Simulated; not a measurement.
# Co4Ge: a closer look at a trial structure, part 2 of 2

This session takes a relaxed cell of Co4Ge and sets out to see whether it has a gap, which orbitals make up the states near it and how charge is shared.

DFT PBE, scalar-relativistic, plane waves, PAW.

## Step 3: Variant: xc r2scan, accuracy medium, ecutwfc left out

input.yaml

```yaml
crystal:
  lattice:
    - [1.3111765096, 0.7570081107, 9.9010478099]
    - [-1.3111765096, 0.7570081107, 9.9010478099]
    - [0.0, -1.5140162215, 9.9010478099]
  atoms:
    - { symbol: Co, position: [0.4013369097, 0.4013369097, 0.4013369097], spin: 1.53 }
    - { symbol: Co, position: [0.7998207838, 0.7998207838, 0.7998207838], spin: 1.98 }
    - { symbol: Co, position: [0.2001792162, 0.2001792162, 0.2001792162], spin: 1.98 }
    - { symbol: Co, position: [0.5986630903, 0.5986630903, 0.5986630903], spin: 1.53 }
    - { symbol: Ge, position: [0.0, 0.0, 0.0] }
kpoints:
  mp_grid: { grid: [18, 18, 18] }
hamiltonian:
  xc: r2scan
scf:
  occupations: { method: gaussian, width: 0.1 }
output:
  forces: true
  eigenvalues: true
  stress: true
magnetization:
  spin_polarized: true
accuracy: medium
```

Started as:

```sh
$ dft run input.yaml --threads 4 --pin off --max-ram 8192MiB --backend cpu --events-out ev --progress --plain --runs-dir out
```

Standard output:

```text
Warning: RAYON_NUM_THREADS=4 ignored (pool sized by the plan → 4); use --threads N
basis.fft_grid_basis auto: the FFT boxes are laid along the combinations [[1, 0, -1], [0, 1, -1], [0, 0, 1]] of the cell's own vectors, 2.622, 2.622 and 10.016 Å long. The dense box has 20×20×75 points. Along the cell's own vectors, as sized, it would have 75×75×75, 14.06 times as many. Of the 12 symmetry operations that the crystal satisfies within crystal.symmetry.tolerance (time reversal apart; of a slab, those that keep its plane) the dense box along the cell's own vectors carries 12, and the one as laid loses 8 of those. basis.fft_grid_basis: typed keeps the cell's own vectors: state it where this run's energies or levels are differenced outside the engine with another run's, or held beside a run that keeps those vectors.
Engine: dft, x86_64-unknown-linux-gnu
Pseudopotentials: kind: paw
Pseudopotential: Co, paw, valence charge 17, recommended cutoff 500 eV (meta_gga), Co.paw
Pseudopotential: Ge, paw, valence charge 14, recommended cutoff 500 eV (meta_gga), Ge.paw
Functional definition: r2SCAN
  parameter k0 = 0.174
  parameter k1 = 0.065
  parameter a1 = 4.9479
  exchange = r2scan_x(k0 = k0, k1 = k1, a1 = a1)
  correlation = r2scan_c
Crystal: 5 atoms, lattice volume = 58.965 Å³
Basis set: ecut = 500 eV, 1507 PW (Γ), FFT grids on a1−a3, a2−a3, a3, exchange–correlation on 80×80×300 points (64 copies of the dense FFT grid, shifted against one another)
Bands: 54, of which v1, the nominal top of the filled ones, is band 41 counted from 1 (40 counted from 0)
Symmetry: 12 space group operations
Space group: R-3m (ITA 166), of the structure as read, at distance tolerance 3.9e-5 Å
Magnetic group: BNS 166.97 (UNI 1327), of the structure as read, at distance tolerance 3.9e-5 Å
k-points: 580 of 5832
Non-local potential: Co, projectors of the file, l = 0: 3, l = 1: 2, l = 2: 3, l = 3: 1
Non-local potential: Ge, projectors of the file, l = 0: 2, l = 1: 2, l = 2: 3, l = 3: 1
PAW form: soft (Blöchl's): semilocal exchange-correlation on the pseudo side does not see the compensation charge
PAW frozen core: Co, regenerated for the run's functional (the file was generated under x = pbe(κ = 0.804, μ = 0.2195149727645171), c = pbe(β = 0.06672455060314922))
PAW frozen core: Ge, regenerated for the run's functional (the file was generated under x = pbe(κ = 0.804, μ = 0.2195149727645171), c = pbe(β = 0.06672455060314922))
PAW one-centre angular grid: Co, 590 points (default); XC on 160 Gauss nodes
PAW one-centre angular grid: Ge, 590 points (default); XC on 160 Gauss nodes
Initial density: superposition of atomic densities (chi_scale 0.1, normalization cell)
Starting moments: Σ|m| = 7.02 μB on 4 of 5 sites
Initial wavefunctions: pseudopotential atomic-orbital guess
Functional: x = r2scan, c = r2scan; τ floored in thin density (d = 2e-4 eV/Å³)
SCF iter   1: F=—  HF=-24825.273149 eV  |F-HF|=—  |Δ(HF+E_count)|=         —  Δρ=8.40e-2 (↑1.51e-2 ↓8.40e-2)  dr2=2.75e0  dr2_τ=3.51e-2  dr2_m=1.13e0  M=7.090 μB ∫|m|=7.557 μB  β_m=1.00  ethr=3.10e-3  ⟨swp⟩=5.7  Hψ=204325  notcnv=0  defer=600
Mixer restart at iter 1: flushing history
preconditioner: auto → Kerker (q_TF=auto, 2.882 Å⁻¹)  [metal: Δε(μ)=0.000 eV  Ē_g=13.110 eV  σ=0.100 eV  W_gap=0.00  n_scr=20 (ndim 8)  ℏωp=34.2 eV  f_vac=0.000  D(μ)=5.46/eV (n_scr^D=72)]
spin=Collinear: Kerker preconditioning applied to the charge; magnetization (m = ρ↑ − ρ↓) channel mixes plain (no charge-response kernel on spin).
SCF iter   2: F=—  HF=-24825.308449 eV  |F-HF|=—  |Δ(HF+E_count)|=   3.53e-2  Δρ=1.82e-2 (↑1.44e-2 ↓1.82e-2)  dr2=1.32e0  dr2_τ=1.81e-2  dr2_m=5.99e-2  M=7.020 μB ∫|m|=7.884 μB  β_m=1.00  ethr=3.10e-3  ⟨swp⟩=2.1  Hψ=94598  notcnv=0  defer=5846  κ⁻¹=1.0e0(r=1)
SCF iter   3: F=—  HF=-24826.444973 eV  |F-HF|=—  |Δ(HF+E_count)|=    1.14e0  Δρ=1.28e-2 (↑1.28e-2 ↓1.10e-2)  dr2=1.35e0  dr2_τ=9.99e-4  dr2_m=5.59e-3  M=6.991 μB ∫|m|=8.000 μB  β_m=1.00  ethr=1.61e-3  ⟨swp⟩=2.0  Hψ=73524  notcnv=0  defer=5864  κ⁻¹=1.2e-2(r=2)
SCF iter   4: F=—  HF=-24827.648635 eV  |F-HF|=—  |Δ(HF+E_count)|=    1.20e0  Δρ=1.04e-2 (↑1.04e-2 ↓8.53e-3)  dr2=1.02e0  dr2_τ=3.88e-4  dr2_m=2.66e-3  M=6.987 μB ∫|m|=8.060 μB  β_m=1.00  ethr=1.61e-3  ⟨swp⟩=2.0  Hψ=75548  notcnv=0  defer=5769  κ⁻¹=8.8e-3(r=3)
SCF iter   5: F=—  HF=-24827.148641 eV  |F-HF|=—  |Δ(HF+E_count)|=   5.00e-1  Δρ=9.33e-3 (↑9.33e-3 ↓8.37e-3)  dr2=1.28e-1  dr2_τ=2.61e-3  dr2_m=1.32e-3  M=6.934 μB ∫|m|=8.143 μB  β_m=1.00  ethr=1.24e-3  ⟨swp⟩=3.2  Hψ=126422  notcnv=0  defer=5820  κ⁻¹=1.8e-3(r=4)
SCF iter   6: F=—  HF=-24827.857917 eV  |F-HF|=—  |Δ(HF+E_count)|=         —  Δρ=7.87e-3 (↑4.07e-3 ↓7.87e-3)  dr2=2.47e-2  dr2_τ=1.14e-3  dr2_m=3.08e-3  M=6.966 μB ∫|m|=8.118 μB  β_m=1.00  ethr=1.56e-4  ⟨swp⟩=2.5  Hψ=126700  notcnv=0  defer=5772
Mixer restart at iter 6: flushing history
SCF iter   7: F=—  HF=-24827.954105 eV  |F-HF|=—  |Δ(HF+E_count)|=   9.62e-2  Δρ=6.48e-3 (↑4.18e-3 ↓6.48e-3)  dr2=2.64e-2  dr2_τ=7.66e-4  dr2_m=9.40e-4  M=7.003 μB ∫|m|=8.156 μB  β_m=1.00  ethr=3.01e-5  ⟨swp⟩=2.0  Hψ=102488  notcnv=0  defer=5772  κ⁻¹=1.0e0(r=1)
SCF iter   8: F=—  HF=-24827.989981 eV  |F-HF|=—  |Δ(HF+E_count)|=   3.59e-2  Δρ=5.92e-3 (↑3.88e-3 ↓5.92e-3)  dr2=2.58e-2  dr2_τ=6.55e-4  dr2_m=7.05e-4  M=7.020 μB ∫|m|=8.173 μB  β_m=1.00  ethr=3.01e-5  ⟨swp⟩=1.5  Hψ=66212  notcnv=0  defer=5772  κ⁻¹=2.4e-2(r=2)
SCF iter   9: F=—  HF=-24828.056412 eV  |F-HF|=—  |Δ(HF+E_count)|=   6.64e-2  Δρ=3.30e-3 (↑1.90e-3 ↓3.30e-3)  dr2=9.59e-3  dr2_τ=1.63e-4  dr2_m=3.33e-4  M=7.060 μB ∫|m|=8.211 μB  β_m=1.00  ethr=3.01e-5  ⟨swp⟩=2.0  Hψ=103148  notcnv=0  defer=5772  κ⁻¹=7.1e-3(r=3)
SCF iter  10: F=—  HF=-24828.078000 eV  |F-HF|=—  |Δ(HF+E_count)|=   2.16e-2  Δρ=1.23e-3 (↑7.74e-4 ↓1.23e-3)  dr2=1.18e-3  dr2_τ=1.50e-5  dr2_m=5.86e-5  M=7.082 μB ∫|m|=8.230 μB  β_m=1.00  ethr=1.17e-5  ⟨swp⟩=2.0  Hψ=95404  notcnv=0  defer=5772  κ⁻¹=2.0e-3(r=4)
SCF iter  11: F=—  HF=-24828.084073 eV  |F-HF|=—  |Δ(HF+E_count)|=   6.07e-3  Δρ=9.02e-4 (↑5.94e-4 ↓9.02e-4)  dr2=6.30e-4  dr2_τ=7.45e-6  dr2_m=3.10e-5  M=7.095 μB ∫|m|=8.239 μB  β_m=1.00  ethr=1.44e-6  ⟨swp⟩=2.3  Hψ=91458  notcnv=0  defer=5717  κ⁻¹=1.6e-3(r=5)
SCF iter  12: F=—  HF=-24828.089770 eV  |F-HF|=—  |Δ(HF+E_count)|=   5.70e-3  Δρ=6.00e-4 (↑3.65e-4 ↓6.00e-4)  dr2=1.42e-4  dr2_τ=5.81e-6  dr2_m=9.23e-6  M=7.124 μB ∫|m|=8.255 μB  β_m=1.00  ethr=7.69e-7  ⟨swp⟩=2.0  Hψ=111340  notcnv=0  defer=5717  κ⁻¹=3.2e-4(r=6)
SCF iter  13: F=—  HF=-24828.090240 eV  |F-HF|=—  |Δ(HF+E_count)|=   4.70e-4  Δρ=5.90e-4 (↑3.06e-4 ↓5.90e-4)  dr2=1.64e-4  dr2_τ=2.18e-6  dr2_m=1.61e-5  M=7.133 μB ∫|m|=8.258 μB  β_m=1.00  ethr=1.74e-7  ⟨swp⟩=2.0  Hψ=111576  notcnv=0  defer=5711  κ⁻¹=3.0e-4(r=7)
SCF iter  14: F=—  HF=-24828.090363 eV  |F-HF|=—  |Δ(HF+E_count)|=   1.23e-4  Δρ=5.37e-4 (↑2.61e-4 ↓5.37e-4)  dr2=1.45e-4  dr2_τ=1.57e-6  dr2_m=1.26e-5  M=7.133 μB ∫|m|=8.258 μB  β_m=1.00  ethr=1.74e-7  ⟨swp⟩=1.2  Hψ=67180  notcnv=0  defer=5711  κ⁻¹=1.2e-4(r=8)
SCF iter  15: F=—  HF=-24828.090441 eV  |F-HF|=—  |Δ(HF+E_count)|=   7.89e-5  Δρ=4.98e-4 (↑2.56e-4 ↓4.98e-4)  dr2=1.17e-4  dr2_τ=1.33e-6  dr2_m=9.51e-6  M=7.133 μB ∫|m|=8.258 μB  β_m=1.00  ethr=1.74e-7  ⟨swp⟩=1.0  Hψ=62640  notcnv=0  defer=5711  κ⁻¹=3.1e-5(r=8)
SCF iter  16: F=—  HF=-24828.090801 eV  |F-HF|=—  |Δ(HF+E_count)|=   3.59e-4  Δρ=3.99e-4 (↑2.42e-4 ↓3.99e-4)  dr2=5.21e-5  dr2_τ=9.79e-7  dr2_m=4.52e-6  M=7.133 μB ∫|m|=8.258 μB  β_m=1.00  ethr=1.43e-7  ⟨swp⟩=2.0  Hψ=95726  notcnv=0  defer=5711  κ⁻¹=1.1e-5(r=8)
SCF iter  17: F=—  HF=-24828.091330 eV  |F-HF|=—  |Δ(HF+E_count)|=   5.30e-4  Δρ=2.88e-4 (↑1.81e-4 ↓2.88e-4)  dr2=2.58e-5  dr2_τ=5.54e-7  dr2_m=2.00e-6  M=7.139 μB ∫|m|=8.258 μB  β_m=1.00  ethr=6.35e-8  ⟨swp⟩=2.0  Hψ=110377  notcnv=0  defer=5711  κ⁻¹=9.2e-6(r=8)
SCF iter  18: F=—  HF=-24828.091714 eV  |F-HF|=—  |Δ(HF+E_count)|=   3.84e-4  Δρ=1.98e-4 (↑1.06e-4 ↓1.98e-4)  dr2=1.36e-5  dr2_τ=1.91e-7  dr2_m=1.39e-6  M=7.143 μB ∫|m|=8.257 μB  β_m=1.00  ethr=3.15e-8  ⟨swp⟩=2.3  Hψ=114308  notcnv=0  defer=5712  κ⁻¹=1.1e-4(r=8)
SCF iter  19: F=—  HF=-24828.091843 eV  |F-HF|=—  |Δ(HF+E_count)|=   1.29e-4  Δρ=1.17e-4 (↑7.81e-5 ↓1.17e-4)  dr2=4.56e-6  dr2_τ=1.18e-7  dr2_m=3.23e-7  M=7.146 μB ∫|m|=8.258 μB  β_m=1.00  ethr=1.65e-8  ⟨swp⟩=2.1  Hψ=112367  notcnv=0  defer=5705  κ⁻¹=8.3e-5(r=8)
SCF iter  20: F=—  HF=-24828.091910 eV  |F-HF|=—  |Δ(HF+E_count)|=   6.69e-5  Δρ=6.26e-5 (↑4.64e-5 ↓6.26e-5)  dr2=1.55e-6  dr2_τ=8.83e-8  dr2_m=8.65e-8  M=7.147 μB ∫|m|=8.257 μB  β_m=1.00  ethr=5.56e-9  ⟨swp⟩=2.7  Hψ=120915  notcnv=0  defer=5702  κ⁻¹=1.6e-4(r=8)
SCF iter  21: F=—  HF=-24828.091912 eV  |F-HF|=—  |Δ(HF+E_count)|=   1.83e-6  Δρ=3.19e-5 (↑2.54e-5 ↓3.19e-5)  dr2=7.16e-7  dr2_τ=2.44e-8  dr2_m=3.40e-8  M=7.147 μB ∫|m|=8.256 μB  β_m=1.00  ethr=1.90e-9  ⟨swp⟩=2.0  Hψ=111719  notcnv=0  defer=5701  κ⁻¹=7.6e-4(r=8)
SCF iter  22: F=—  HF=-24828.091921 eV  |F-HF|=—  |Δ(HF+E_count)|=   9.21e-6  Δρ=1.41e-5 (↑9.37e-6 ↓1.41e-5)  dr2=2.05e-7  dr2_τ=2.93e-9  dr2_m=9.52e-9  M=7.149 μB ∫|m|=8.257 μB  β_m=1.00  ethr=8.73e-10  ⟨swp⟩=2.2  Hψ=111434  notcnv=0  defer=5701  κ⁻¹=2.4e-4(r=8)
SCF iter  23: F=—  HF=-24828.091921 eV  |F-HF|=—  |Δ(HF+E_count)|=   3.99e-8  Δρ=1.35e-5 (↑8.62e-6 ↓1.35e-5)  dr2=1.11e-7  dr2_τ=2.64e-9  dr2_m=9.21e-9  M=7.149 μB ∫|m|=8.257 μB  β_m=1.00  ethr=2.50e-10  ⟨swp⟩=2.0  Hψ=98452  notcnv=0  defer=5701  κ⁻¹=1.7e-4(r=8)
SCF iter  24: F=—  HF=-24828.091921 eV  |F-HF|=—  |Δ(HF+E_count)|=   1.42e-7  Δρ=8.00e-6 (↑3.18e-6 ↓8.00e-6)  dr2=3.50e-8  dr2_τ=3.23e-10  dr2_m=7.46e-9  M=7.149 μB ∫|m|=8.257 μB  β_m=1.00  ethr=1.36e-10  ⟨swp⟩=2.0  Hψ=111052  notcnv=0  defer=5701  κ⁻¹=9.6e-4(r=8)
SCF iter  25: F=—  HF=-24828.091921 eV  |F-HF|=—  |Δ(HF+E_count)|=   4.85e-8  Δρ=3.49e-6 (↑2.08e-6 ↓3.49e-6)  dr2=6.20e-9  dr2_τ=1.19e-10  dr2_m=8.34e-10  M=7.149 μB ∫|m|=8.257 μB  β_m=1.00  ethr=4.27e-11  ⟨swp⟩=2.0  Hψ=110390  notcnv=0  defer=5701  κ⁻¹=1.1e-4(r=8)
SCF iter  26: F=-24828.091921 eV  HF=-24828.091921 eV  |F-HF|=1.63e-8  |Δ(HF+E_count)|=   1.60e-8  Δρ=5.70e-6 (↑2.02e-6 ↓5.70e-6)  dr2=3.29e-8  dr2_τ=1.66e-10  dr2_m=2.75e-9  M=7.149 μB ∫|m|=8.257 μB  ethr=7.56e-12  ⟨swp⟩=7.2  Hψ=251340  notcnv=0
SCF 1 converged in 26 iterations: F = -24828.091921 eV  dr2 = 3.29e-8
this state was not tested for a lower state beside it, because the mixer in use, unlike msr1, does not test its closes by its own steps (another_mixer; see scf.mixing.algorithm and scf.lower_state_search)
SCF converged after 26 iterations
Magnetization: 7.1486 μB (44.5743 up, 37.4257 down)
Absolute magnetization: 8.2575 μB (∫|ρ↑−ρ↓|, with the PAW one-centre terms)
Spin contamination: 0.2681 ħ² per cell (⟨S²⟩ above its minimum at these occupations)
Per-site moments (μB) at R_I (Å): [(1.7721903104429761, 1.0135378268955657), (2.0478748200017876, 1.0135378268955657), (2.0478748200017876, 1.013537826895565), (1.772190310442976, 1.013537826895565), (-0.006242340536688398, 1.041292653686727)]
Free energy (F): -24828.091921 eV
Harris-Foulkes:  -24828.091921 eV  (|F-HF|=1.63e-8)
Internal energy: -24828.072454 eV  (E = F + TS)
E sigma→0 (E₀):  -24828.082188 eV
Entropy (-TS):   -0.019467 eV (-3.893 meV/atom)
Fermi energy:    17.765553 eV
--- Per-component energies (eV) ---
  E_band       = -1194.039798
  E_kinetic    = 1924.217669
  E_local      = -13832.496901  (includes V_loc(G=0)·N_el)
  E_nonlocal   = 2250.967769
  E_hartree    = 5872.525381
  E_xc         = -698.872577
  E_vxc        = -986.668428  (∫ρ·V_xc dr)
  E_paw        = -8131.492689  (= ΣΔE_a)
  E_vpaw       = -2357.764596  (= ΣTr[D̂ρ^β])
  E_aug_tail   = 0.000157  (compensation charges beyond the density's cutoff)
  E_vtau       = 62.653233  (kinetic-family band-sum trace: ∫τ·v_τ [+ j·A + Jᵃ·Aᵃ] dr)
  E_ewald      = -12210.654671
  E_core_change = -2.266591  (= ΣΔE_core)
  E_smearing   = -0.019467  (= −TS)
  E_closure    = 0.000000  (closes the sum)
  Σ components = -24828.091921   (vs F -24828.091921, Δ=0.00e0)
--- Forces (eV/Å), atoms counted from 1 ---
  atom   1  Co     0.00000000    -0.00000000     0.19377105
  atom   2  Co    -0.00000000     0.00000000    -0.16491919
  atom   3  Co    -0.00000000    -0.00000000     0.16491919
  atom   4  Co     0.00000000     0.00000000    -0.19377105
  atom   5  Ge    -0.00000000     0.00000000     0.00000000
  max |Σ_I F_I| component: 2.78e-17 eV/Å
--- Stress (GPa, compression-positive) ---
       -2.959140      -0.000000       0.000000
       -0.000000      -2.959140      -0.000000
        0.000000      -0.000000      -0.471915
  P = ⅓ Tr σ = -2.1301 GPa (-21.301 kbar)
--- Band table (eV; the first three rows and the last of 1160) ---
  k-point 0 ↑: bands = ["-82.9888", "-82.9652", "-82.5493", "-82.5493", "-44.7851", "-44.7442", "-44.7442", "-44.7197", "-44.7197", "-44.6520", "-44.3347", "-44.3347", "-44.3347", "-44.3347", "-44.2720", "-44.2666", "-8.1606", "-8.1606", "-8.0998", "-7.8948", "-7.8948", "2.6155", "8.9320", "9.0739", "11.8082", "12.1397", "13.5079", "13.8271", "13.8271", "14.1046", "14.1046", "14.2055", "14.2055", "14.4280", "14.4280", "14.4568", "14.6518", "14.8736", "14.8736", "14.9980", "14.9980", "15.5504", "15.5504", "15.7120", "15.8978", "15.8978", "22.6470", "25.3678", "30.6009", "30.6009", "33.9625", "34.1047", "35.0024", "35.0024"]
  k-point 1 ↑: bands = ["-82.9881", "-82.9649", "-82.5488", "-82.5488", "-44.7841", "-44.7490", "-44.7455", "-44.7234", "-44.7205", "-44.6514", "-44.3387", "-44.3387", "-44.3357", "-44.3357", "-44.2715", "-44.2664", "-8.1632", "-8.1524", "-8.0934", "-7.9003", "-7.8960", "2.7073", "9.0188", "9.1825", "11.8711", "12.2061", "13.5029", "13.7906", "13.8624", "14.0932", "14.1319", "14.1723", "14.2280", "14.3000", "14.4644", "14.5257", "14.5421", "14.8439", "14.8559", "14.9821", "15.0108", "15.3807", "15.5463", "15.7507", "15.9040", "16.3085", "22.7554", "25.4107", "29.4759", "30.0905", "33.6308", "34.0276", "34.4345", "35.6556"]
  k-point 2 ↑: bands = ["-82.9861", "-82.9639", "-82.5474", "-82.5474", "-44.7818", "-44.7624", "-44.7491", "-44.7334", "-44.7227", "-44.6502", "-44.3503", "-44.3500", "-44.3386", "-44.3386", "-44.2702", "-44.2659", "-8.1721", "-8.1286", "-8.0737", "-7.9161", "-7.8993", "2.9829", "9.2816", "9.4958", "12.0509", "12.3857", "13.4677", "13.6943", "13.9627", "13.9922", "14.0716", "14.1635", "14.1893", "14.2999", "14.3929", "14.5683", "14.5823", "14.7646", "14.8295", "14.8431", "15.0296", "15.2105", "15.5379", "15.9200", "16.1751", "16.8325", "23.0688", "25.5469", "27.1813", "29.0459", "32.5466", "33.9076", "34.5126", "34.9322"]
  k-point 579 ↓: bands = ["-79.7709", "-79.7690", "-79.7141", "-79.6886", "-41.7546", "-41.7163", "-41.5610", "-41.5094", "-41.5094", "-41.5059", "-41.5059", "-41.4632", "-41.4632", "-41.4379", "-41.4379", "-41.4365", "-8.1500", "-8.1500", "-8.0954", "-7.8979", "-7.8979", "2.5272", "7.9712", "10.0642", "10.4696", "13.3627", "14.5786", "16.2138", "16.2138", "16.4737", "16.5383", "16.6033", "16.6033", "16.6974", "16.6974", "16.7765", "16.7765", "16.9154", "18.0053", "18.0053", "18.0780", "18.0780", "18.4958", "18.4958", "18.7410", "18.7410", "22.0641", "29.3458", "29.7416", "30.7023", "30.7023", "35.1974", "35.1974", "35.6310"]
```

It took 3.8 min on 4 threads of Intel Xeon Platinum 8488C (Sapphire Rapids), shared host; peak memory 3.2 GiB.

```
    run     ending   energy change  pressure (GPa)  gap (eV)  abs. moment (μB)  force (eV/Å)  cycles     time
 step 2  converged               -             0.0      0.00              6.75          0.01       -     88 s
variant  converged  not comparable            -2.1      0.00              8.26          0.19      26  3.8 min
```

After a change of functional the difference of the totals has no physical meaning; the pressure goes from 0.0 to -2.1 GPa, the absolute moment goes from 6.75 to 8.26 μB and the largest force goes from 0.01 to 0.19 eV/Å. The accuracy level and cutoff changed too.

## Step 4: Results

The summary covers parts 1 to 2.

```
                 quantity                          value
                      gap                   none (metal)
states at the Fermi level           4.70 per eV per cell
            Bader charges  Co -0.02 to +0.02, Ge +0.00 e
```

**Reading.** There is no gap at this level. Of the projected weight within 0.25 eV of the Fermi level, the largest part is Co 3d (91 %). Charge transfer between the atoms is small (Bader charges up to 0.0 e). Other magnetic orders were not searched.
